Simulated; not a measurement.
# BiPt3: single points about a listed cell

Aim: see how energy, forces, stress and gap of BiPt3 answer to further strains and shifts, swapped elements, distortions that keep the symmetry. Nothing is relaxed unless a step says so.

Method: DFT PBEsol, scalar-relativistic, plane waves, PAW.

### 1 Starting point

It takes space group I4/mmm (No. 139, tetragonal). The conventional cell has a = 4.093 Å, b = 4.093 Å, c = 8.732 Å, α = 90.00°, β = 90.00°, γ = 90.00°. Bi (site symmetry 4/mmm) has 12 Pt at 2.89 to 2.99 Å as nearest neighbours. Pt (site symmetry -4m2) is surrounded by 8 Pt at 2.89 to 2.99 Å and 4 Bi at 2.99 Å. Around Pt (site symmetry 4/mmm) lie 4 Bi at 2.89 Å and 8 Pt at 2.99 Å.

Structure file:

```
CELL_PARAMETERS angstrom
-2.04628 2.04628 4.36583
2.04628 -2.04628 4.36583
2.04628 2.04628 -4.36583
ATOMIC_POSITIONS crystal
Bi 0.00000 0.00000 0.00000
Pt 0.75000 0.25000 0.50000
Pt 0.25000 0.75000 0.50000
Pt 0.50000 0.50000 0.00000
```

The structure comes from the Materials Project (structure only).

### 2 A change within the space group

What differs from the listed cell: strain xx, yy, zz, yz, xz, xy = -1.9, -1.9, -7.9, +0.0, +0.0, +0.0 %.

The input, input.yaml:

```yaml
crystal:
  lattice:
    - [-2.0081158966, 2.0081158966, 4.0224565492]
    - [2.0081158966, -2.0081158966, 4.0224565492]
    - [2.0081158966, 2.0081158966, -4.0224565492]
  atoms:
    - { symbol: Bi, position: [0.0, 0.0, 0.0] }
    - { symbol: Pt, position: [0.75, 0.25, 0.5] }
    - { symbol: Pt, position: [0.25, 0.75, 0.5] }
    - { symbol: Pt, position: [0.5, 0.5, 0.0] }
basis:
  ecutwfc: 420
kpoints:
  mp_grid: { grid: [14, 14, 14] }
hamiltonian:
  xc: pbesol
scf:
  occupations: { method: gaussian, width: 0.1 }
output:
  forces: true
  stress: true
  eigenvalues: true
  populations: true
```

Command:

```bash
dft run input.yaml --threads 1 --pin off --max-ram 1331MiB --backend cpu --events-out ev --progress --plain --runs-dir out
```

The program printed, shortened:

```text
Warning: RAYON_NUM_THREADS=1 ignored (pool sized by the plan → 1); use --threads N
[...]
Pseudopotentials: kind: paw
Pseudopotential: Bi, paw, valence charge 15, recommended cutoff 420 eV (normal), Bi.paw
Pseudopotential: Pt, paw, valence charge 18, recommended cutoff 420 eV (normal), Pt.paw
Functional definition: PBEsol
[...]
Crystal: 4 atoms, lattice volume = 64.883 Å³
Basis set: ecut = 420 eV, 1273 PW (Γ), exchange–correlation on 72×72×72 points (8 copies of the dense FFT grid, shifted against one another)
Bands: 42, of which v1, the nominal top of the filled ones, is band 35 counted from 1 (34 counted from 0)
Symmetry: 16 space group operations
Space group: I4/mmm (ITA 139), of the structure as read, at distance tolerance 4.0e-5 Å
k-points: 244 of 2744
[...]
SCF iter   1: F=—  HF=-49393.106796 eV  |F-HF|=—  |Δ(HF+E_count)|=         —  Δρ=1.12e-2  dr2=1.05e-1  ethr=1.77e-3  ⟨swp⟩=6.1  Hψ=38752  notcnv=0  defer=46
[...]
SCF iter   7: F=-49393.088138 eV  HF=-49393.088138 eV  |F-HF|=3.52e-9  |Δ(HF+E_count)|=   3.60e-8  Δρ=3.23e-6  dr2=7.50e-9  ethr=1.45e-10  ⟨swp⟩=8.7  Hψ=43409  notcnv=0
[...]
SCF converged after 7 iterations
Free energy (F): -49393.088138 eV
[...]
E sigma→0 (E₀):  -49393.082528 eV
Entropy (-TS):   -0.011220 eV (-2.805 meV/atom)
Fermi energy:    22.323741 eV
[...]
--- Forces (eV/Å), atoms counted from 1 ---
  atom   1  Bi     0.00000000     0.00000000    -0.00000000
  atom   2  Pt    -0.00000000    -0.00000000     0.00000000
  atom   3  Pt    -0.00000000     0.00000000     0.00000000
  atom   4  Pt     0.00000000     0.00000000     0.00000000
[...]
--- Stress (GPa, compression-positive) ---
       15.834721      -0.000000       0.000000
       -0.000000      15.834721       0.000000
       -0.000000       0.000000      18.072037
  P = ⅓ Tr σ = 16.5805 GPa (165.805 kbar)
--- Band table (eV; the first three rows and the last of 244) ---
[...]
--- Löwdin populations: 4 sites ---
  site symbol       q [e]
     0     Bi     14.8114
     1     Pt     17.8901
     2     Pt     17.8901
     3     Pt     17.9539
  spilling = 0.006589 (of n_electrons = 69.000000)
```

Run time: 73 s. Hardware: 1 thread of an x86-64 CPU, shared host; peak memory 0.69 GiB.

Site by site:

| atom | Löwdin electrons |
| --- | --- |
| Bi1 | 14.81 |
| Pt2 | 17.89 |
| Pt3 | 17.89 |
| Pt4 | 17.95 |

The Löwdin counts miss 0.45 of the 69 electrons, which the atomic orbitals do not span, so they are no charges.

### 3 A distortion that keeps the symmetry

What differs from the listed cell: strain xx, yy, zz, yz, xz, xy = +3.7, +3.7, +2.2, +0.0, +0.0, +0.0 %.

Changes to input.yaml since step 2:

```diff
@@ -2,5 +2,5 @@
   lattice:
-    - [-2.0081158966, 2.0081158966, 4.0224565492]
-    - [2.0081158966, -2.0081158966, 4.0224565492]
-    - [2.0081158966, 2.0081158966, -4.0224565492]
+    - [-2.1210704975, 2.1210704975, 4.4599126149]
+    - [2.1210704975, -2.1210704975, 4.4599126149]
+    - [2.1210704975, 2.1210704975, -4.4599126149]
   atoms:
@@ -22,2 +22 @@
   eigenvalues: true
-  populations: true
```

Command:

```bash
dft run input.yaml --threads 1 --pin off --max-ram 1331MiB --backend cpu --events-out ev --progress --plain --runs-dir out
```

The program printed, shortened:

```text
Warning: RAYON_NUM_THREADS=1 ignored (pool sized by the plan → 1); use --threads N
[...]
Pseudopotentials: kind: paw
Pseudopotential: Bi, paw, valence charge 15, recommended cutoff 420 eV (normal), Bi.paw
Pseudopotential: Pt, paw, valence charge 18, recommended cutoff 420 eV (normal), Pt.paw
Functional definition: PBEsol
[...]
Crystal: 4 atoms, lattice volume = 80.260 Å³
Basis set: ecut = 420 eV, 1535 PW (Γ), exchange–correlation on 72×72×72 points (8 copies of the dense FFT grid, shifted against one another)
Bands: 42, of which v1, the nominal top of the filled ones, is band 35 counted from 1 (34 counted from 0)
Symmetry: 16 space group operations
Space group: I4/mmm (ITA 139), of the structure as read, at distance tolerance 4.3e-5 Å
k-points: 244 of 2744
[...]
SCF iter   1: F=—  HF=-49392.659747 eV  |F-HF|=—  |Δ(HF+E_count)|=         —  Δρ=7.76e-3  dr2=5.56e-2  ethr=1.77e-3  ⟨swp⟩=6.1  Hψ=38061  notcnv=0  defer=44
[...]
SCF iter   6: F=-49392.652137 eV  HF=-49392.652137 eV  |F-HF|=4.56e-8  |Δ(HF+E_count)|=   2.13e-7  Δρ=8.36e-6  dr2=9.33e-8  ethr=1.45e-10  ⟨swp⟩=9.2  Hψ=49704  notcnv=0
[...]
SCF converged after 6 iterations
Free energy (F): -49392.652137 eV
[...]
E sigma→0 (E₀):  -49392.646077 eV
Entropy (-TS):   -0.012120 eV (-3.030 meV/atom)
Fermi energy:    16.705175 eV
[...]
--- Forces (eV/Å), atoms counted from 1 ---
  atom   1  Bi    -0.00000000     0.00000000    -0.00000000
  atom   2  Pt     0.00000000    -0.00000000     0.00000000
  atom   3  Pt     0.00000000    -0.00000000     0.00000000
  atom   4  Pt     0.00000000     0.00000000     0.00000000
[...]
--- Stress (GPa, compression-positive) ---
      -18.284799       0.000000       0.000000
        0.000000     -18.284799      -0.000000
       -0.000000      -0.000000     -17.911563
  P = ⅓ Tr σ = -18.1604 GPa (-181.604 kbar)
--- Band table (eV; the first three rows and the last of 244) ---
[...]
```

Wall time 61 s (1 thread of an x86-64 CPU, shared host); peak memory 0.79 GiB.

### 4 Substitution of an element, cell strained: Pt → Ir, first probe

Against the listed cell: Ir takes all sites of Pt, and lengths are scaled by 1.016 as a first guess of the size; strain xx, yy, zz, yz, xz, xy = -1.8, -1.8, -4.8, +0.0, +0.0, +0.0 %.

The input, input.yaml:

```yaml
crystal:
  lattice:
    - [-2.04263839, 2.04263839, 4.2249666266]
    - [2.04263839, -2.04263839, 4.2249666266]
    - [2.04263839, 2.04263839, -4.2249666266]
  atoms:
    - { symbol: Bi, position: [0.0, 0.0, 0.0] }
    - { symbol: Ir, position: [0.75, 0.25, 0.5] }
    - { symbol: Ir, position: [0.25, 0.75, 0.5] }
    - { symbol: Ir, position: [0.5, 0.5, 0.0] }
basis:
  ecutwfc: 420
kpoints:
  mp_grid: { grid: [6, 6, 6] }
hamiltonian:
  xc: pbesol
scf:
  occupations: { method: gaussian, width: 0.1 }
output:
  forces: true
  stress: true
  eigenvalues: true
```

Command:

```bash
dft run input.yaml --threads 1 --pin off --max-ram 1331MiB --backend cpu --events-out ev --progress --plain --runs-dir out
```

The program printed, shortened:

```text
[...]
SCF converged after 7 iterations
Free energy (F): -47636.434832 eV
[...]
E sigma→0 (E₀):  -47636.419415 eV
Entropy (-TS):   -0.030834 eV (-7.708 meV/atom)
Fermi energy:    20.264767 eV
[...]
--- Forces (eV/Å), atoms counted from 1 ---
  atom   1  Bi    -0.00000000     0.00000000     0.00000000
  atom   2  Ir     0.00000000     0.00000000     0.00000000
  atom   3  Ir    -0.00000000    -0.00000000     0.00000000
  atom   4  Ir    -0.00000000    -0.00000000     0.00000000
[...]
--- Stress (GPa, compression-positive) ---
      -10.708039       0.000000       0.000000
        0.000000     -10.708039      -0.000000
        0.000000      -0.000000     -20.374620
  P = ⅓ Tr σ = -13.9302 GPa (-139.302 kbar)
--- Band table (eV; the first three rows and the last of 30) ---
[...]
```

It took 8.8 s on 1 thread of an x86-64 CPU, shared host; peak memory 0.41 GiB.

### 5 One element swapped, cell strained: Pt → Ir

Changes to input.yaml since step 4:

```diff
@@ -13,3 +13,3 @@
 kpoints:
-  mp_grid: { grid: [6, 6, 6] }
+  mp_grid: { grid: [14, 14, 14] }
 hamiltonian:
```

Command:

```bash
dft run input.yaml --threads 1 --pin off --max-ram 1331MiB --backend cpu --events-out ev --progress --plain --runs-dir out
```

The program printed, shortened:

```text
Warning: RAYON_NUM_THREADS=1 ignored (pool sized by the plan → 1); use --threads N
[...]
Pseudopotentials: kind: paw
Pseudopotential: Bi, paw, valence charge 15, recommended cutoff 420 eV (normal), Bi.paw
Pseudopotential: Ir, paw, valence charge 17, recommended cutoff 420 eV (normal), Ir.paw
Functional definition: PBEsol
[...]
Crystal: 4 atoms, lattice volume = 70.513 Å³
Basis set: ecut = 420 eV, 1363 PW (Γ), exchange–correlation on 72×72×72 points (8 copies of the dense FFT grid, shifted against one another)
Bands: 40, of which v1, the nominal top of the filled ones, is band 33 counted from 1 (32 counted from 0)
Symmetry: 16 space group operations
Space group: I4/mmm (ITA 139), of the structure as read, at distance tolerance 4.1e-5 Å
k-points: 244 of 2744
[...]
SCF iter   1: F=—  HF=-47636.425878 eV  |F-HF|=—  |Δ(HF+E_count)|=         —  Δρ=9.58e-3  dr2=9.75e-2  ethr=1.77e-3  ⟨swp⟩=5.9  Hψ=33201  notcnv=0
[...]
SCF iter   7: F=-47636.412330 eV  HF=-47636.412330 eV  |F-HF|=4.00e-9  |Δ(HF+E_count)|=   2.57e-8  Δρ=2.92e-6  dr2=7.34e-9  ethr=1.52e-10  ⟨swp⟩=8.4  Hψ=38724  notcnv=0
[...]
SCF converged after 7 iterations
Free energy (F): -47636.412330 eV
[...]
E sigma→0 (E₀):  -47636.394764 eV
Entropy (-TS):   -0.035132 eV (-8.783 meV/atom)
Fermi energy:    20.261153 eV
[...]
--- Forces (eV/Å), atoms counted from 1 ---
  atom   1  Bi    -0.00000000     0.00000000     0.00000000
  atom   2  Ir    -0.00000000     0.00000000     0.00000000
  atom   3  Ir    -0.00000000     0.00000000     0.00000000
  atom   4  Ir    -0.00000000     0.00000000    -0.00000000
[...]
--- Stress (GPa, compression-positive) ---
      -10.748805       0.000000      -0.000000
        0.000000     -10.748805       0.000000
        0.000000       0.000000     -20.433093
  P = ⅓ Tr σ = -13.9769 GPa (-139.769 kbar)
--- Band table (eV; the first three rows and the last of 244) ---
[...]
```

It took 59 s on 1 thread of an x86-64 CPU, shared host; peak memory 0.73 GiB.

### 6 Substitution of an element, cell strained: Bi → P, first probe

Against the listed cell: P takes all sites of Bi, and lengths are scaled by 0.956 as a first guess of the size; strain xx, yy, zz, yz, xz, xy = -0.5, -0.5, -6.5, +0.0, +0.0, +0.0 %.

The input, input.yaml:

```yaml
crystal:
  lattice:
    - [-1.9467066664, 1.9467066664, 3.9030270354]
    - [1.9467066664, -1.9467066664, 3.9030270354]
    - [1.9467066664, 1.9467066664, -3.9030270354]
  atoms:
    - { symbol: P, position: [0.0, 0.0, 0.0] }
    - { symbol: Pt, position: [0.75, 0.25, 0.5] }
    - { symbol: Pt, position: [0.25, 0.75, 0.5] }
    - { symbol: Pt, position: [0.5, 0.5, 0.0] }
basis:
  ecutwfc: 420
kpoints:
  mp_grid: { grid: [6, 6, 6] }
hamiltonian:
  xc: pbesol
scf:
  occupations: { method: gaussian, width: 0.1 }
output:
  forces: true
  stress: true
  eigenvalues: true
```

Command:

```bash
dft run input.yaml --threads 1 --pin off --max-ram 1331MiB --backend cpu --events-out ev --progress --plain --runs-dir out
```

The program printed, shortened:

```text
[...]
SCF converged after 6 iterations
Free energy (F): -37891.081625 eV
[...]
E sigma→0 (E₀):  -37891.071573 eV
Entropy (-TS):   -0.020105 eV (-5.026 meV/atom)
Fermi energy:    20.610517 eV
[...]
--- Forces (eV/Å), atoms counted from 1 ---
  atom   1  P     -0.00000000     0.00000000     0.00000000
  atom   2  Pt     0.00000000    -0.00000000     0.00000000
  atom   3  Pt    -0.00000000    -0.00000000     0.00000000
  atom   4  Pt     0.00000000     0.00000000    -0.00000000
[...]
--- Stress (GPa, compression-positive) ---
       -0.440976       0.000000       0.000000
        0.000000      -0.440976       0.000000
        0.000000      -0.000000       0.874486
  P = ⅓ Tr σ = -0.0025 GPa (-0.025 kbar)
--- Band table (eV; the first three rows and the last of 30) ---
[...]
```

Wall time 5.6 s (1 thread of an x86-64 CPU, shared host); peak memory 0.38 GiB.

### 7 Substitution of an element, cell strained: Bi → P

Changes to input.yaml since step 6:

```diff
@@ -13,3 +13,3 @@
 kpoints:
-  mp_grid: { grid: [6, 6, 6] }
+  mp_grid: { grid: [16, 16, 16] }
 hamiltonian:
```

Command:

```bash
dft run input.yaml --threads 1 --pin off --max-ram 1331MiB --backend cpu --events-out ev --progress --plain --runs-dir out
```

The program printed, shortened:

```text
Warning: RAYON_NUM_THREADS=1 ignored (pool sized by the plan → 1); use --threads N
[...]
Pseudopotentials: kind: paw
Pseudopotential: P, paw, valence charge 5, recommended cutoff 420 eV (normal), P.paw
Pseudopotential: Pt, paw, valence charge 18, recommended cutoff 420 eV (normal), Pt.paw
Functional definition: PBEsol
[...]
Crystal: 4 atoms, lattice volume = 59.165 Å³
Basis set: ecut = 420 eV, 1145 PW (Γ), exchange–correlation on 64×64×64 points (8 copies of the dense FFT grid, shifted against one another)
Bands: 36, of which v1, the nominal top of the filled ones, is band 30 counted from 1 (29 counted from 0)
Symmetry: 16 space group operations
Space group: I4/mmm (ITA 139), of the structure as read, at distance tolerance 3.9e-5 Å
k-points: 349 of 4096
[...]
SCF iter   1: F=—  HF=-37891.107240 eV  |F-HF|=—  |Δ(HF+E_count)|=         —  Δρ=1.00e-2  dr2=5.28e-2  ethr=1.77e-3  ⟨swp⟩=5.4  Hψ=47701  notcnv=0  defer=1
[...]
SCF iter   6: F=-37891.099186 eV  HF=-37891.099186 eV  |F-HF|=3.18e-8  |Δ(HF+E_count)|=   1.58e-7  Δρ=7.85e-6  dr2=4.68e-8  ethr=1.69e-10  ⟨swp⟩=7.7  Hψ=49954  notcnv=0
[...]
SCF converged after 6 iterations
Free energy (F): -37891.099186 eV
[...]
E sigma→0 (E₀):  -37891.090293 eV
Entropy (-TS):   -0.017787 eV (-4.447 meV/atom)
Fermi energy:    20.624792 eV
[...]
--- Forces (eV/Å), atoms counted from 1 ---
  atom   1  P     -0.00000000     0.00000000    -0.00000000
  atom   2  Pt    -0.00000000    -0.00000000     0.00000000
  atom   3  Pt     0.00000000     0.00000000     0.00000000
  atom   4  Pt     0.00000000     0.00000000    -0.00000000
[...]
--- Stress (GPa, compression-positive) ---
       -0.131296      -0.000000      -0.000000
       -0.000000      -0.131296       0.000000
        0.000000       0.000000       0.448242
  P = ⅓ Tr σ = 0.0619 GPa (0.619 kbar)
--- Band table (eV; the first three rows and the last of 349) ---
[...]
```

Wall time 55 s (1 thread of an x86-64 CPU, shared host); peak memory 0.75 GiB.

(Continued in part 2 of 2.)
